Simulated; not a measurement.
# InH3+ (doublet): B3LYP, wB97M-V, B2PLYP over a scan of the scale of all distances, def2-SVP, part 2 of 3

The steps go on from the part before.

**12. wB97M-V, 1.123**

File in.yaml:

```yaml
crystal:
  periodic: [false, false, false]
  atoms:
    - {symbol: In, position_ang: [0.000000, -0.021101, 0.000621]}
    - {symbol: H, position_ang: [0.000000, 2.620014, -0.076853]}
    - {symbol: H, position_ang: [0.000000, -0.162038, -1.867806]}
    - {symbol: H, position_ang: [0.000000, -0.054281, 1.873922]}
basis:
  gaussian: {orbitals: def2-SVP}
total_charge: 1
magnetization: {spin_polarized: true, initial_magnetization: 1}
hamiltonian: {xc: {name: wB97M-V}}
output: {orbitals: {seedname: orbitals}}
```

The run is started by

```
$ dft run in.yaml --threads 1 --pin off --events-out ev --progress --plain --max-ram 2393MiB
```

Output:

```text
Functional definition: wB97M-V
  name "wB97M-V"
  cite "Mardirossian & Head-Gordon, J. Chem. Phys. 144, 214110 (2016) doi:10.1063/1.4952647"
  cite "Becke, J. Chem. Phys. 107, 8554 (1997) doi:10.1063/1.475007"
  cite "Vydrov & Van Voorhis, J. Chem. Phys. 133, 244103 (2010) doi:10.1063/1.3521275"
  # Of w^i u^j: cxij and so on, Table III.
  parameter omega = 0.3/bohr
  parameter cx = 0.15
  parameter cx01 = 1.007
  parameter cx10 = 0.259
  parameter css00 = 0.443
  parameter css04 = -1.437
  parameter css10 = -4.535
  parameter css20 = -3.390
  parameter css43 = 4.278
  parameter cos00 = 1.000
  parameter cos10 = 1.358
  parameter cos20 = 2.924
  parameter cos21 = -8.812
  parameter cos60 = -1.390
  parameter cos61 = 9.142
  parameter b = 6.0
  parameter c = 0.01
  gx(w, u) = 1 - cx + cx01*u + cx10*w
  gss(w, u) = css00 + css04*u^4 + css10*w + css20*w^2 + css43*w^4*u^3
  gos(w, u) = cos00 + cos10*w + (cos20 + cos21*u)*w^2 + (cos60 + cos61*u)*w^6
  exchange = spin_sum(e_x_unif_sr(omega)*gx(b97_w, b97_u_x)) + cx*exact_x_sr(omega) + exact_x_lr(omega)
  correlation = spin_sum(e_c_pw_mod_same_spin*gss(b97_w, b97_u_same))
      + integral(e_c_pw_mod_opposite_spin*gos(b97_w_opposite, b97_u_opposite)) + vv10(b, c)
492 factors; integrals over basis functions are off by at most 5.1e-4 eV
146 factors; integrals over basis functions are off by at most 1.6e-5 eV
mean field evaluation 1: about -5208.8313 eV, gradient 5.3e0 eV
mean field evaluation 2: about -5209.2299 eV, gradient 1.5e0 eV
mean field evaluation 4: about -5209.2730 eV, gradient 6.6e-1 eV
mean field evaluation 8: about -5209.2803 eV, gradient 1.7e-2 eV
mean field evaluation 16: about -5209.2803 eV, gradient 4.6e-5 eV
mean field -5209.28026951 eV, -191.4375189274 hartree, gradient 4.6e-5 eV, S^2 0.750798; 0 other end points of the search recorded, 0 dependent functions left out
reference -5209.28031779 eV, -191.4375207018 hartree; 12, 11 occupied and 29, 30 virtual orbitals, 492 factors
Total energy: -5209.28031779 eV, -191.4375207018 hartree
```

Run time: 9.5 s. Hardware: 1 thread of Intel Xeon at 2.50GHz, shared host.

From the report: ⟨S²⟩ of the determinant 0.751 (pure doublet: 0.75).

From 1.000: +45.8 kJ/mol.

**13. wB97M-V, 1.291**

File in.yaml:

```yaml
crystal:
  periodic: [false, false, false]
  atoms:
    - {symbol: In, position_ang: [0.000000, -0.024258, 0.000714]}
    - {symbol: H, position_ang: [0.000000, 3.011966, -0.088350]}
    - {symbol: H, position_ang: [0.000000, -0.186278, -2.147229]}
    - {symbol: H, position_ang: [0.000000, -0.062402, 2.154259]}
basis:
  gaussian: {orbitals: def2-SVP}
total_charge: 1
magnetization: {spin_polarized: true, initial_magnetization: 1}
hamiltonian: {xc: {name: wB97M-V}}
output: {forces: true, orbitals: {seedname: orbitals}}
```

Same command.

Output:

```text
Functional definition: wB97M-V
  name "wB97M-V"
  cite "Mardirossian & Head-Gordon, J. Chem. Phys. 144, 214110 (2016) doi:10.1063/1.4952647"
  cite "Becke, J. Chem. Phys. 107, 8554 (1997) doi:10.1063/1.475007"
  cite "Vydrov & Van Voorhis, J. Chem. Phys. 133, 244103 (2010) doi:10.1063/1.3521275"
  # Of w^i u^j: cxij and so on, Table III.
  parameter omega = 0.3/bohr
  parameter cx = 0.15
  parameter cx01 = 1.007
  parameter cx10 = 0.259
  parameter css00 = 0.443
  parameter css04 = -1.437
  parameter css10 = -4.535
  parameter css20 = -3.390
  parameter css43 = 4.278
  parameter cos00 = 1.000
  parameter cos10 = 1.358
  parameter cos20 = 2.924
  parameter cos21 = -8.812
  parameter cos60 = -1.390
  parameter cos61 = 9.142
  parameter b = 6.0
  parameter c = 0.01
  gx(w, u) = 1 - cx + cx01*u + cx10*w
  gss(w, u) = css00 + css04*u^4 + css10*w + css20*w^2 + css43*w^4*u^3
  gos(w, u) = cos00 + cos10*w + (cos20 + cos21*u)*w^2 + (cos60 + cos61*u)*w^6
  exchange = spin_sum(e_x_unif_sr(omega)*gx(b97_w, b97_u_x)) + cx*exact_x_sr(omega) + exact_x_lr(omega)
  correlation = spin_sum(e_c_pw_mod_same_spin*gss(b97_w, b97_u_same))
      + integral(e_c_pw_mod_opposite_spin*gos(b97_w_opposite, b97_u_opposite)) + vv10(b, c)
492 factors; integrals over basis functions are off by at most 6.3e-4 eV
146 factors; integrals over basis functions are off by at most 2.0e-5 eV
mean field evaluation 1: about -5207.3556 eV, gradient 4.8e0 eV
mean field evaluation 2: about -5207.7723 eV, gradient 1.6e0 eV
mean field evaluation 4: about -5207.8192 eV, gradient 7.5e-1 eV
mean field evaluation 8: about -5207.8338 eV, gradient 7.1e-2 eV
mean field evaluation 16: about -5207.8340 eV, gradient 1.1e-4 eV
mean field evaluation 32: about -5207.7996 eV, gradient 3.5e-1 eV
mean field -5207.83403827 eV, -191.3843709095 hartree, gradient 6.8e-6 eV, S^2 0.750368; 2 other end points of the search recorded, 0 dependent functions left out
the calculation of the forces begins
reference -5207.83408704 eV, -191.3843727019 hartree; 12, 11 occupied and 29, 30 virtual orbitals, 492 factors
Total energy: -5207.83408704 eV, -191.3843727019 hartree
Atom 0 at     0.000000    -0.024258     0.000714 Å, force    -0.000000    -0.176145     0.004790 eV/Å
Atom 1 at     0.000000     3.011966    -0.088350 Å, force     0.000000    -0.116053     0.003442 eV/Å
Atom 2 at     0.000000    -0.186278    -2.147229 Å, force     0.000000     0.225670     2.759872 eV/Å
Atom 3 at     0.000000    -0.062402     2.154259 Å, force     0.000000     0.066528    -2.768103 eV/Å
Dipole moment:     0.000000     0.102899    -0.003027 e Å
```

Wall time 28 s (1 thread of Intel Xeon at 2.50GHz, shared host).

From the report: ⟨S²⟩ of the determinant 0.750 (pure doublet: 0.75).

From 1.000: +185.3 kJ/mol.

**14. wB97M-V, 1.495**

File in.yaml:

```yaml
crystal:
  periodic: [false, false, false]
  atoms:
    - {symbol: In, position_ang: [0.000000, -0.028091, 0.000827]}
    - {symbol: H, position_ang: [0.000000, 3.487908, -0.102310]}
    - {symbol: H, position_ang: [0.000000, -0.215713, -2.486527]}
    - {symbol: H, position_ang: [0.000000, -0.072262, 2.494669]}
basis:
  gaussian: {orbitals: def2-SVP}
total_charge: 1
magnetization: {spin_polarized: true, initial_magnetization: 1}
hamiltonian: {xc: {name: wB97M-V}}
output: {forces: true, orbitals: {seedname: orbitals}}
```

The command is unchanged.

Output:

```text
Functional definition: wB97M-V
  name "wB97M-V"
  cite "Mardirossian & Head-Gordon, J. Chem. Phys. 144, 214110 (2016) doi:10.1063/1.4952647"
  cite "Becke, J. Chem. Phys. 107, 8554 (1997) doi:10.1063/1.475007"
  cite "Vydrov & Van Voorhis, J. Chem. Phys. 133, 244103 (2010) doi:10.1063/1.3521275"
  # Of w^i u^j: cxij and so on, Table III.
  parameter omega = 0.3/bohr
  parameter cx = 0.15
  parameter cx01 = 1.007
  parameter cx10 = 0.259
  parameter css00 = 0.443
  parameter css04 = -1.437
  parameter css10 = -4.535
  parameter css20 = -3.390
  parameter css43 = 4.278
  parameter cos00 = 1.000
  parameter cos10 = 1.358
  parameter cos20 = 2.924
  parameter cos21 = -8.812
  parameter cos60 = -1.390
  parameter cos61 = 9.142
  parameter b = 6.0
  parameter c = 0.01
  gx(w, u) = 1 - cx + cx01*u + cx10*w
  gss(w, u) = css00 + css04*u^4 + css10*w + css20*w^2 + css43*w^4*u^3
  gos(w, u) = cos00 + cos10*w + (cos20 + cos21*u)*w^2 + (cos60 + cos61*u)*w^6
  exchange = spin_sum(e_x_unif_sr(omega)*gx(b97_w, b97_u_x)) + cx*exact_x_sr(omega) + exact_x_lr(omega)
  correlation = spin_sum(e_c_pw_mod_same_spin*gss(b97_w, b97_u_same))
      + integral(e_c_pw_mod_opposite_spin*gos(b97_w_opposite, b97_u_opposite)) + vv10(b, c)
492 factors; integrals over basis functions are off by at most 5.9e-4 eV
146 factors; integrals over basis functions are off by at most 2.2e-5 eV
mean field evaluation 1: about -5205.2526 eV, gradient 4.8e0 eV
mean field evaluation 2: about -5205.8349 eV, gradient 1.8e0 eV
mean field evaluation 4: about -5205.9181 eV, gradient 8.9e-1 eV
mean field evaluation 8: about -5205.9501 eV, gradient 1.1e-1 eV
mean field evaluation 16: about -5205.9511 eV, gradient 5.5e-3 eV
mean field evaluation 32: about -5204.7468 eV, gradient 7.7e0 eV
mean field evaluation 64: about -5206.7259 eV, gradient 1.1e-2 eV
mean field -5206.72597949 eV, -191.3436505005 hartree, gradient 4.2e-5 eV, S^2 1.621955; 6 other end points of the search recorded, 0 dependent functions left out
the calculation of the forces begins
reference -5206.72602594 eV, -191.3436522076 hartree; 12, 11 occupied and 29, 30 virtual orbitals, 492 factors
Total energy: -5206.72602594 eV, -191.3436522076 hartree
Atom 0 at     0.000000    -0.028091     0.000827 Å, force    -0.000000    -0.038380     0.019251 eV/Å
Atom 1 at     0.000000     3.487908    -0.102310 Å, force     0.000000    -0.036672    -0.006330 eV/Å
Atom 2 at     0.000000    -0.215713    -2.486527 Å, force    -0.000000     0.061950     0.668883 eV/Å
Atom 3 at     0.000000    -0.072262     2.494669 Å, force     0.000000     0.013102    -0.681804 eV/Å
Dipole moment:     0.000000     0.003789    -0.002362 e Å
```

It took 48 s on 1 thread of Intel Xeon at 2.50GHz, shared host.

From the report: ⟨S²⟩ of the determinant 1.622 (pure doublet: 0.75). The determinant is far from a pure spin state, so its energy mixes those of several spin states (harmless only where they are near-degenerate, as at dissociation).

From 1.000: +292.2 kJ/mol.

**15. wB97M-V, 1.743**

File in.yaml:

```yaml
crystal:
  periodic: [false, false, false]
  atoms:
    - {symbol: In, position_ang: [0.000000, -0.032751, 0.000964]}
    - {symbol: H, position_ang: [0.000000, 4.066505, -0.119282]}
    - {symbol: H, position_ang: [0.000000, -0.251497, -2.899008]}
    - {symbol: H, position_ang: [0.000000, -0.084249, 2.908500]}
basis:
  gaussian: {orbitals: def2-SVP}
total_charge: 1
magnetization: {spin_polarized: true, initial_magnetization: 1}
hamiltonian: {xc: {name: wB97M-V}}
output: {orbitals: {seedname: orbitals}}
```

The command is unchanged.

Output:

```text
Functional definition: wB97M-V
  name "wB97M-V"
  cite "Mardirossian & Head-Gordon, J. Chem. Phys. 144, 214110 (2016) doi:10.1063/1.4952647"
  cite "Becke, J. Chem. Phys. 107, 8554 (1997) doi:10.1063/1.475007"
  cite "Vydrov & Van Voorhis, J. Chem. Phys. 133, 244103 (2010) doi:10.1063/1.3521275"
  # Of w^i u^j: cxij and so on, Table III.
  parameter omega = 0.3/bohr
  parameter cx = 0.15
  parameter cx01 = 1.007
  parameter cx10 = 0.259
  parameter css00 = 0.443
  parameter css04 = -1.437
  parameter css10 = -4.535
  parameter css20 = -3.390
  parameter css43 = 4.278
  parameter cos00 = 1.000
  parameter cos10 = 1.358
  parameter cos20 = 2.924
  parameter cos21 = -8.812
  parameter cos60 = -1.390
  parameter cos61 = 9.142
  parameter b = 6.0
  parameter c = 0.01
  gx(w, u) = 1 - cx + cx01*u + cx10*w
  gss(w, u) = css00 + css04*u^4 + css10*w + css20*w^2 + css43*w^4*u^3
  gos(w, u) = cos00 + cos10*w + (cos20 + cos21*u)*w^2 + (cos60 + cos61*u)*w^6
  exchange = spin_sum(e_x_unif_sr(omega)*gx(b97_w, b97_u_x)) + cx*exact_x_sr(omega) + exact_x_lr(omega)
  correlation = spin_sum(e_c_pw_mod_same_spin*gss(b97_w, b97_u_same))
      + integral(e_c_pw_mod_opposite_spin*gos(b97_w_opposite, b97_u_opposite)) + vv10(b, c)
492 factors; integrals over basis functions are off by at most 3.5e-4 eV
146 factors; integrals over basis functions are off by at most 3.6e-5 eV
mean field evaluation 1: about -5198.9989 eV, gradient 8.0e0 eV
mean field evaluation 2: about -5193.4556 eV, gradient 1.6e1 eV
mean field evaluation 4: about -5203.7557 eV, gradient 2.3e0 eV
mean field evaluation 8: about -5204.1525 eV, gradient 3.0e-1 eV
mean field evaluation 16: about -5204.1605 eV, gradient 2.4e-2 eV
mean field evaluation 32: about -5206.4524 eV, gradient 2.0e-3 eV
mean field evaluation 64: about -5206.4524 eV, gradient 2.2e-3 eV
mean field -5206.45240423 eV, -191.3335967954 hartree, gradient 4.4e-5 eV, S^2 1.741078; 7 other end points of the search recorded, 0 dependent functions left out
reference -5206.45245242 eV, -191.3335985661 hartree; 12, 11 occupied and 29, 30 virtual orbitals, 492 factors
Total energy: -5206.45245242 eV, -191.3335985661 hartree
```

Run time: 46 s. Hardware: 1 thread of Intel Xeon at 2.50GHz, shared host.

From the report: ⟨S²⟩ of the determinant 1.741 (pure doublet: 0.75). The determinant is far from a pure spin state, so its energy mixes those of several spin states (harmless only where they are near-degenerate, as at dissociation).

From 1.000: +318.6 kJ/mol.

**16. wB97M-V, 1.979**

File in.yaml:

```yaml
crystal:
  periodic: [false, false, false]
  atoms:
    - {symbol: In, position_ang: [0.000000, -0.037185, 0.001094]}
    - {symbol: H, position_ang: [0.000000, 4.617104, -0.135433]}
    - {symbol: H, position_ang: [0.000000, -0.285550, -3.291530]}
    - {symbol: H, position_ang: [0.000000, -0.095657, 3.302308]}
basis:
  gaussian: {orbitals: def2-SVP}
total_charge: 1
magnetization: {spin_polarized: true, initial_magnetization: 1}
hamiltonian: {xc: {name: wB97M-V}}
output: {orbitals: {seedname: orbitals}}
```

The command is unchanged.

Output:

```text
Functional definition: wB97M-V
  name "wB97M-V"
  cite "Mardirossian & Head-Gordon, J. Chem. Phys. 144, 214110 (2016) doi:10.1063/1.4952647"
  cite "Becke, J. Chem. Phys. 107, 8554 (1997) doi:10.1063/1.475007"
  cite "Vydrov & Van Voorhis, J. Chem. Phys. 133, 244103 (2010) doi:10.1063/1.3521275"
  # Of w^i u^j: cxij and so on, Table III.
  parameter omega = 0.3/bohr
  parameter cx = 0.15
  parameter cx01 = 1.007
  parameter cx10 = 0.259
  parameter css00 = 0.443
  parameter css04 = -1.437
  parameter css10 = -4.535
  parameter css20 = -3.390
  parameter css43 = 4.278
  parameter cos00 = 1.000
  parameter cos10 = 1.358
  parameter cos20 = 2.924
  parameter cos21 = -8.812
  parameter cos60 = -1.390
  parameter cos61 = 9.142
  parameter b = 6.0
  parameter c = 0.01
  gx(w, u) = 1 - cx + cx01*u + cx10*w
  gss(w, u) = css00 + css04*u^4 + css10*w + css20*w^2 + css43*w^4*u^3
  gos(w, u) = cos00 + cos10*w + (cos20 + cos21*u)*w^2 + (cos60 + cos61*u)*w^6
  exchange = spin_sum(e_x_unif_sr(omega)*gx(b97_w, b97_u_x)) + cx*exact_x_sr(omega) + exact_x_lr(omega)
  correlation = spin_sum(e_c_pw_mod_same_spin*gss(b97_w, b97_u_same))
      + integral(e_c_pw_mod_opposite_spin*gos(b97_w_opposite, b97_u_opposite)) + vv10(b, c)
492 factors; integrals over basis functions are off by at most 5.3e-4 eV
147 factors; integrals over basis functions are off by at most 4.6e-5 eV
mean field evaluation 1: about -5197.4690 eV, gradient 7.3e0 eV
mean field evaluation 2: about -5191.5838 eV, gradient 1.7e1 eV
mean field evaluation 4: about -5205.8861 eV, gradient 4.8e0 eV
mean field evaluation 8: about -5206.3544 eV, gradient 1.9e-1 eV
mean field evaluation 16: about -5206.3738 eV, gradient 4.4e-4 eV
mean field evaluation 32: about -5206.3842 eV, gradient 1.9e-3 eV
mean field evaluation 64: about -5206.3738 eV, gradient 1.7e-2 eV
mean field -5206.38415846 eV, -191.3310888094 hartree, gradient 8.8e-5 eV, S^2 1.748951; 7 other end points of the search recorded, 0 dependent functions left out
reference -5206.38420917 eV, -191.3310906731 hartree; 12, 11 occupied and 29, 30 virtual orbitals, 492 factors
Total energy: -5206.38420917 eV, -191.3310906731 hartree
```

Run time: 50 s. Hardware: 1 thread of Intel Xeon at 2.50GHz, shared host.

From the report: ⟨S²⟩ of the determinant 1.749 (pure doublet: 0.75). The determinant is far from a pure spin state, so its energy mixes those of several spin states (harmless only where they are near-degenerate, as at dissociation).

From 1.000: +325.2 kJ/mol.

**17. wB97M-V, 2.402**

File in.yaml:

```yaml
crystal:
  periodic: [false, false, false]
  atoms:
    - {symbol: In, position_ang: [0.000000, -0.045133, 0.001328]}
    - {symbol: H, position_ang: [0.000000, 5.603984, -0.164381]}
    - {symbol: H, position_ang: [0.000000, -0.346584, -3.995076]}
    - {symbol: H, position_ang: [0.000000, -0.116103, 4.008157]}
basis:
  gaussian: {orbitals: def2-SVP}
total_charge: 1
magnetization: {spin_polarized: true, initial_magnetization: 1}
hamiltonian: {xc: {name: wB97M-V}}
output: {orbitals: {seedname: orbitals}}
```

Same command.

Output:

```text
Functional definition: wB97M-V
  name "wB97M-V"
  cite "Mardirossian & Head-Gordon, J. Chem. Phys. 144, 214110 (2016) doi:10.1063/1.4952647"
  cite "Becke, J. Chem. Phys. 107, 8554 (1997) doi:10.1063/1.475007"
  cite "Vydrov & Van Voorhis, J. Chem. Phys. 133, 244103 (2010) doi:10.1063/1.3521275"
  # Of w^i u^j: cxij and so on, Table III.
  parameter omega = 0.3/bohr
  parameter cx = 0.15
  parameter cx01 = 1.007
  parameter cx10 = 0.259
  parameter css00 = 0.443
  parameter css04 = -1.437
  parameter css10 = -4.535
  parameter css20 = -3.390
  parameter css43 = 4.278
  parameter cos00 = 1.000
  parameter cos10 = 1.358
  parameter cos20 = 2.924
  parameter cos21 = -8.812
  parameter cos60 = -1.390
  parameter cos61 = 9.142
  parameter b = 6.0
  parameter c = 0.01
  gx(w, u) = 1 - cx + cx01*u + cx10*w
  gss(w, u) = css00 + css04*u^4 + css10*w + css20*w^2 + css43*w^4*u^3
  gos(w, u) = cos00 + cos10*w + (cos20 + cos21*u)*w^2 + (cos60 + cos61*u)*w^6
  exchange = spin_sum(e_x_unif_sr(omega)*gx(b97_w, b97_u_x)) + cx*exact_x_sr(omega) + exact_x_lr(omega)
  correlation = spin_sum(e_c_pw_mod_same_spin*gss(b97_w, b97_u_same))
      + integral(e_c_pw_mod_opposite_spin*gos(b97_w_opposite, b97_u_opposite)) + vv10(b, c)
492 factors; integrals over basis functions are off by at most 5.3e-4 eV
147 factors; integrals over basis functions are off by at most 5.9e-5 eV
mean field evaluation 1: about -5195.9974 eV, gradient 7.4e0 eV
mean field evaluation 2: about -5191.5605 eV, gradient 1.6e1 eV
mean field evaluation 4: about -5198.0067 eV, gradient 4.8e0 eV
mean field evaluation 8: about -5206.1478 eV, gradient 3.9e0 eV
mean field evaluation 16: about -5206.0929 eV, gradient 4.2e0 eV
mean field evaluation 32: about -5206.3007 eV, gradient 2.3e-1 eV
mean field -5206.33089088 eV, -191.3291312621 hartree, gradient 9.8e-6 eV, S^2 1.749915; 4 other end points of the search recorded, 0 dependent functions left out
reference -5206.33094874 eV, -191.3291333882 hartree; 12, 11 occupied and 29, 30 virtual orbitals, 492 factors
Total energy: -5206.33094874 eV, -191.3291333882 hartree
```

Wall time 26 s (1 thread of Intel Xeon at 2.50GHz, shared host).

From the report: ⟨S²⟩ of the determinant 1.750 (pure doublet: 0.75). The determinant is far from a pure spin state, so its energy mixes those of several spin states (harmless only where they are near-degenerate, as at dissociation).

From 1.000: +330.3 kJ/mol.

**18. B2PLYP, 0.893**

File in.yaml:

```yaml
crystal:
  periodic: [false, false, false]
  atoms:
    - {symbol: In, position_ang: [0.000000, -0.016779, 0.000494]}
    - {symbol: H, position_ang: [0.000000, 2.083413, -0.061112]}
    - {symbol: H, position_ang: [0.000000, -0.128851, -1.485264]}
    - {symbol: H, position_ang: [0.000000, -0.043164, 1.490127]}
basis:
  gaussian: {orbitals: def2-SVP}
total_charge: 1
magnetization: {spin_polarized: true, initial_magnetization: 1}
hamiltonian: {xc: {name: B2PLYP}}
correlation: {electrons: outside_noble_gas}
```

Launched as before.

Output (excerpt; [...] marks lines left out):

```text
Functional definition: B2PLYP
  name "B2PLYP"
  cite "Grimme, J. Chem. Phys. 124, 034108 (2006) doi:10.1063/1.2148954"
  cite "Becke, Phys. Rev. A 38, 3098 (1988) doi:10.1103/PhysRevA.38.3098"
  cite "Lee, Yang & Parr, Phys. Rev. B 37, 785 (1988) doi:10.1103/PhysRevB.37.785"
[...]
492 factors; integrals over basis functions are off by at most 5.6e-4 eV
[...]
mean field -5202.61937923 eV, -191.1927357245 hartree, gradient 5.6e-7 eV, S^2 0.753563; 0 other end points of the search recorded, 0 dependent functions left out
9 core orbitals not correlated: weight in the atoms' cores, before any rotation towards them, 0.978 or more for the frozen orbitals, at most 0.014 for the correlated occupied ones
reference -5202.61951400 eV, -191.1927406774 hartree; 3, 2 occupied and 29, 30 virtual orbitals, 492 factors
second order -1.61727053 eV of doubles, -0.00000000 eV of singles
Total energy: -5203.05617704 eV, -191.2087877482 hartree
```

Run time: 3.5 s. Hardware: 1 thread of Intel Xeon at 2.50GHz, shared host.

From the report: ⟨S²⟩ of the determinant 0.754 (pure doublet: 0.75).

**19. B2PLYP, 1.000**

File in.yaml:

```yaml
crystal:
  periodic: [false, false, false]
  atoms:
    - {symbol: In, position_ang: [0.000000, -0.018790, 0.000553]}
    - {symbol: H, position_ang: [0.000000, 2.333049, -0.068435]}
    - {symbol: H, position_ang: [0.000000, -0.144290, -1.663229]}
    - {symbol: H, position_ang: [0.000000, -0.048336, 1.668675]}
basis:
  gaussian: {orbitals: def2-SVP}
total_charge: 1
magnetization: {spin_polarized: true, initial_magnetization: 1}
hamiltonian: {xc: {name: B2PLYP}}
correlation: {electrons: outside_noble_gas}
```

The command is unchanged.

Output (excerpt; [...] marks lines left out):

```text
Functional definition: B2PLYP
  name "B2PLYP"
  cite "Grimme, J. Chem. Phys. 124, 034108 (2006) doi:10.1063/1.2148954"
  cite "Becke, Phys. Rev. A 38, 3098 (1988) doi:10.1103/PhysRevA.38.3098"
  cite "Lee, Yang & Parr, Phys. Rev. B 37, 785 (1988) doi:10.1103/PhysRevB.37.785"
[...]
492 factors; integrals over basis functions are off by at most 6.8e-4 eV
[...]
mean field -5203.32990949 eV, -191.2188472302 hartree, gradient 4.4e-6 eV, S^2 0.751913; 0 other end points of the search recorded, 0 dependent functions left out
9 core orbitals not correlated: weight in the atoms' cores, before any rotation towards them, 0.991 or more for the frozen orbitals, at most 0.006 for the correlated occupied ones
reference -5203.33004979 eV, -191.2188523858 hartree; 3, 2 occupied and 29, 30 virtual orbitals, 492 factors
second order -1.65958022 eV of doubles, -0.00000000 eV of singles
Total energy: -5203.77813645 eV, -191.2353192669 hartree
```

It took 3.3 s on 1 thread of Intel Xeon at 2.50GHz, shared host.

From the report: ⟨S²⟩ of the determinant 0.752 (pure doublet: 0.75).

(Part 2 of 3 ends here.)
